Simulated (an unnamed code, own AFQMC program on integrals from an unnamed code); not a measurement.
# AlBGeH (quartet): quantum Monte Carlo beside coupled cluster at distance Al1–H4 = 1.969 Å, cc-pVDZ, part 2 of 2

unnamed code, Gaussian basis, and an in-house AFQMC program on its integrals; all values are calculated; cc-pVDZ, frozen cores. The steps go on from the part before.

### 9 CCSDT(Q) on UHF

The input, in.yaml:

```yaml
crystal:
  periodic: [false, false, false]
  atoms:
    - {symbol: Al, position_ang: [0.000000, 0.225721, 1.702500]}
    - {symbol: Ge, position_ang: [0.000000, 0.141067, -0.745836]}
    - {symbol: B, position_ang: [0.000000, -1.566277, 0.423197]}
    - {symbol: H, position_ang: [0.000000, 0.590881, 3.637344]}
basis:
  gaussian: {orbitals: cc-pVDZ}
magnetization: {spin_polarized: true, initial_magnetization: 3}
correlation: {method: ccsdt_q, electrons: outside_noble_gas}
```

Run with:

```bash
> dft run in.yaml --threads 1 --pin off --events-out ev --progress --plain --max-ram 1382MiB
```

Standard output, cut to the lines that bear on the results:

```text
Functional definition: HF
  name "HF"
  cite "Fock, Z. Phys. 61, 126 (1930) doi:10.1007/BF01340294"
  parent pbe
[...]
1243 factors; integrals over basis functions are off by at most 1.7e-7 eV
[...]
mean field -63738.78818289 eV, -2342.3572620190 hartree, gradient 3.8e-6 eV, S^2 3.791967; 10 other end points of the search recorded, 0 dependent functions left out
determinant -63738.78818289 eV, -2342.3572620190 hartree, with singles and doubles -63744.72365512 eV, -2342.5753866001 hartree
determinant -63737.76692803 eV, -2342.3197315952 hartree, with singles and doubles -63743.68719296 eV, -2342.5372973182 hartree
determinant -63737.42503682 eV, -2342.3071673247 hartree, with singles and doubles -63743.22061070 eV, -2342.5201507364 hartree
determinant -63736.55640991 eV, -2342.2752458746 hartree, with singles and doubles -63742.66755087 eV, -2342.4998261627 hartree
20 core orbitals not correlated: weight in the atoms' cores, before any rotation towards them, 1.000 or more for the frozen orbitals, at most 0.000 for the correlated occupied ones
reference -63738.78818289 eV, -2342.3572620190 hartree; 7, 4 occupied and 37, 40 virtual orbitals, 1243 factors
second order -4.90189199 eV of doubles, -0.00000000 eV of singles
cycle   1  -5.53574608 eV  change   -6.3e-1 eV  update   1.1e-1
[...]
cycle  22  -6.32945222 eV  change   -2.9e-7 eV  update   1.1e-6
perturbative correction -0.03081828 eV, -0.0011325509 hartree
Total energy: -63745.14845340 eV, -2342.5909976489 hartree
```

It took 31 s on 1 thread of Intel Xeon 6975P-C (Granite Rapids), shared host; peak memory 0.51 GiB.

From the report: ⟨S²⟩ of the determinant 3.792 (pure quartet: 3.75); correlation -6.3603 eV; T1 0.035; largest double amplitude 0.08.

### 10 Phaseless AFQMC, CISD trial on UHF

It reads the integrals that the CCSD(T) run on this determinant wrote.

Run with:

```bash
> afqmc ham --method phaseless --trial cisd --walkers 60 --populations 1 --least-time 40 --time-step 0.005 --steps-per-block 50 --equilibration-blocks 28 --max-blocks 300 --target-error 0.0004 --factor-cut 1e-05 --start spin_pure --seed 3483 --release-times 0.24,0.51,0.99,1.62,2.4 --release-step 0.03 --release-every 4 --taylor-order 6
```

Standard output:

```text
orbitals 44  electrons 7 4  factors 359 of 686
reference energy -2342.35725946 Eh
CCSD correlation -0.21818991 Eh in 16 cycles, weight of the determinant in the CISD state 0.8174
energy of the start -2342.573823 Eh
 block  time / (1/Eh)  mean weight  energy / Eh
     1     0.250  1.0019  -2342.570435
     2     0.500  1.0013  -2342.571085
     3     0.750  0.9992  -2342.574591
     4     1.000  0.9983  -2342.576799
     5     1.250  0.9996  -2342.581838
     6     1.500  1.0007  -2342.583285
     7     1.750  1.0009  -2342.581539
     8     2.000  1.0003  -2342.580568
     9     2.250  1.0003  -2342.580755
    10     2.500  0.9997  -2342.583917
    17     4.250  1.0022  -2342.591807
    25     6.250  1.0008  -2342.580140
    33     8.250  0.9994  -2342.598466
    41    10.250  1.0009  -2342.587551
    49    12.250  1.0003  -2342.592358
    57    14.250  0.9993  -2342.587491
    65    16.250  1.0019  -2342.592062
    73    18.250  0.9994  -2342.583924
    81    20.250  1.0019  -2342.592907
    89    22.250  0.9996  -2342.588760
    97    24.250  0.9986  -2342.580386
   105    26.250  0.9986  -2342.584828
   113    28.250  1.0001  -2342.589531
   121    30.250  0.9988  -2342.592226
   129    32.250  1.0023  -2342.581716
   137    34.250  1.0001  -2342.584535
   145    36.250  0.9995  -2342.586187
   153    38.250  0.9989  -2342.588327
   161    40.250  0.9992  -2342.624125
   169    42.250  0.9988  -2342.585623
   177    44.250  1.0022  -2342.588659
   185    46.250  0.9990  -2342.584408
   193    48.250  1.0003  -2342.590019
   201    50.250  1.0010  -2342.582015
   209    52.250  0.9984  -2342.593551
   217    54.250  1.0000  -2342.585187
   225    56.250  1.0007  -2342.590881
   233    58.250  1.0011  -2342.591254
   241    60.250  1.0022  -2342.587789
   249    62.250  0.9985  -2342.585486
   257    64.250  1.0023  -2342.580101
   265    66.250  0.9993  -2342.594990
   273    68.250  1.0004  -2342.588596
   281    70.250  1.0004  -2342.585471
   289    72.250  1.0001  -2342.584483
   297    74.250  1.0007  -2342.586293
   305    76.250  0.9997  -2342.585016
   313    78.250  1.0013  -2342.586663
   321    80.250  0.9997  -2342.590443
blocks merged  error / Eh  count
     1  0.000372  300
     2  0.000491  150
     4  0.000623  75
     8  0.000747  37
    16  0.000916  18
    32  0.000863  9
released: time / (1/Eh)  energy / Eh  error  mean overlap
  0.24  -2342.588865  0.000733  1.0057
  0.51  -2342.589016  0.000531  1.0061
  0.99  -2342.589439  0.000550  1.0180
  1.62  -2342.591072  0.000954  1.0088
  2.40  -2342.589735  0.000751  1.0469
energy -2342.588555 +/- 0.000916 Eh
```

Energy -63745.0820 ± 0.0249 eV. Caveats: constraint bias not in the error; error above the target.

### 11 Phaseless AFQMC, single-determinant trial on UHF

It reads the integrals that the CCSD(T) run on this determinant wrote.

Run with:

```bash
> afqmc ham --method phaseless --trial hf --walkers 120 --populations 1 --least-time 40 --time-step 0.005 --steps-per-block 20 --equilibration-blocks 112 --max-blocks 600 --target-error 0.0012000000000000001 --factor-cut 1e-05 --start spin_pure --seed 6360 --taylor-order 6
```

Standard output:

```text
orbitals 44  electrons 7 4  factors 359 of 686
reference energy -2342.35725946 Eh
CCSD correlation -0.21818991 Eh in 16 cycles, weight of the determinant in the CISD state 0.8174
energy of the start -2342.357808 Eh
 block  time / (1/Eh)  mean weight  energy / Eh
     1     0.100  1.0007  -2342.387086
     2     0.200  1.0022  -2342.409377
     3     0.300  1.0003  -2342.428362
     4     0.400  1.0010  -2342.447107
     5     0.500  1.0005  -2342.463279
     6     0.600  1.0017  -2342.484695
     7     0.700  1.0001  -2342.493838
     8     0.800  1.0011  -2342.500429
     9     0.900  1.0001  -2342.515632
    10     1.000  1.0000  -2342.527797
    18     1.800  1.0001  -2342.556766
    35     3.500  0.9998  -2342.568237
    52     5.200  0.9991  -2342.585760
    69     6.900  1.0002  -2342.592830
    86     8.600  0.9996  -2342.581845
   103    10.300  0.9996  -2342.564241
   120    12.000  1.0002  -2342.585958
   137    13.700  0.9995  -2342.582669
   154    15.400  1.0015  -2342.593217
   171    17.100  1.0001  -2342.591092
   188    18.800  0.9997  -2342.560701
   205    20.500  0.9999  -2342.578407
   222    22.200  1.0002  -2342.585704
   239    23.900  0.9980  -2342.572030
   256    25.600  1.0003  -2342.579522
   273    27.300  1.0020  -2342.592880
   290    29.000  0.9995  -2342.585730
   307    30.700  1.0001  -2342.601323
   324    32.400  0.9981  -2342.592610
   341    34.100  1.0011  -2342.583379
   358    35.800  1.0006  -2342.597511
   375    37.500  1.0013  -2342.572447
   392    39.200  0.9982  -2342.595810
   409    40.900  1.0014  -2342.576321
   426    42.600  1.0008  -2342.604618
   443    44.300  1.0004  -2342.601780
   460    46.000  0.9998  -2342.580372
   477    47.700  1.0004  -2342.579851
   494    49.400  0.9992  -2342.625469
   511    51.100  1.0005  -2342.587311
   528    52.800  1.0008  -2342.607228
   545    54.500  1.0009  -2342.584437
   562    56.200  0.9991  -2342.576086
   579    57.900  0.9968  -2342.583236
   596    59.600  0.9997  -2342.600419
   613    61.300  1.0022  -2342.567182
   630    63.000  1.0014  -2342.581000
   647    64.700  1.0013  -2342.581244
   664    66.400  0.9995  -2342.584107
   681    68.100  0.9999  -2342.560748
   698    69.800  1.0005  -2342.593221
blocks merged  error / Eh  count
     1  0.000591  600
     2  0.000807  300
     4  0.001080  150
     8  0.001413  75
    16  0.001773  37
    32  0.001926  18
    64  0.002021  9
energy -2342.586412 +/- 0.001926 Eh
```

Energy -63745.0237 ± 0.0524 eV. Caveats: constraint bias not in the error; error above the target.

### 12 Free-projection AFQMC, CISD trial on UHF

It reads the integrals that the CCSD(T) run on this determinant wrote.

Run with:

```bash
> afqmc ham --method free --trial cisd --walkers 60 --time-step 0.03 --max-blocks 80 --target-error 0.0004 --factor-cut 1e-05 --seed 1080 --times 0,0.21,0.42,0.81,1.2,1.8,2.4,3 --taylor-order 8
```

Standard output:

```text
orbitals 44  electrons 7 4  factors 359 of 686
reference energy -2342.35725946 Eh
CCSD correlation -0.21818991 Eh in 16 cycles, weight of the determinant in the CISD state 0.8174
repeat  energy at the last time / Eh  error
    10  -2342.587285  0.001393
    20  -2342.589517  0.001174
    30  -2342.589313  0.000880
    40  -2342.589164  0.000830
    50  -2342.589050  0.000712
    60  -2342.589539  0.000698
    70  -2342.589494  0.000681
    80  -2342.589554  0.000621
time / (1/Eh)  energy / Eh  error  mean overlap
  0.00  -2342.575356  0.000187  1.2236
  0.21  -2342.579771  0.000234  1.2173
  0.42  -2342.582713  0.000268  1.2135
  0.81  -2342.585608  0.000329  1.2094
  1.20  -2342.587128  0.000288  1.2179
  1.80  -2342.588435  0.000375  1.2298
  2.40  -2342.589071  0.000516  1.2407
  3.00  -2342.589554  0.000621  1.2700
energy -2342.589554 +/- 0.000621 Eh
```

Energy -63745.1092 ± 0.0169 eV. Caveats: remainder of the start not in the error; error above the target.

### 13 AFQMC on the ladder

On the UHF determinant, counted from CCSDT(Q) (a yardstick, not exact):

```
                                                             level  energy (eV)  from CCSDT(Q) (meV)  statistical error (meV)
                                                                HF  -63738.7881              +6360.3                                  
                                                               MP2  -63743.6900              +1458.5                                  
                                                              CCSD  -63744.7254               +423.1                                  
                                                           CCSD(T)  -63745.0575                +90.9                                  
                                                          CCSDT(Q)  -63745.1485                  0.0                                  
               Phaseless AFQMC, CISD trial, step 0.005, 60 walkers  -63745.0820                +66.5                     24.9
Phaseless AFQMC, single-determinant trial, step 0.005, 120 walkers  -63745.0237               +124.8                     52.4
          Free-projection AFQMC, CISD trial, step 0.03, 60 walkers  -63745.1092                +39.3                     16.9
```

The functionals' totals stand on their own zeros and serve differences with other points: PBE -63788.519 eV; r2SCAN -63800.344 eV; PBE0 -63790.607 eV; B3LYP -63803.526 eV; wB97M-V -63797.620 eV; B2PLYP -63786.135 eV.

### 14 What came out

The summary covers parts 1 to 2.

```
                                                      quantity              value
                                  CCSD(T) on UHF from CCSDT(Q)          +90.9 meV
              Phaseless AFQMC, CISD trial on UHF from CCSDT(Q)   +66.5 ± 24.9 meV
Phaseless AFQMC, single-determinant trial on UHF from CCSDT(Q)  +124.8 ± 52.4 meV
        Free-projection AFQMC, CISD trial on UHF from CCSDT(Q)   +39.3 ± 16.9 meV
```

In words: On UHF the phaseless walk with the CISD trial lies +66.5 meV from CCSDT(Q), within three error bars. Free projection has no constraint; at the last time it gives +39.3 ± 16.9 meV, and from a start that isn't spin pure other spins can mix in. Error bars are statistical and leave out the constraint, the time step and what remains of the start.
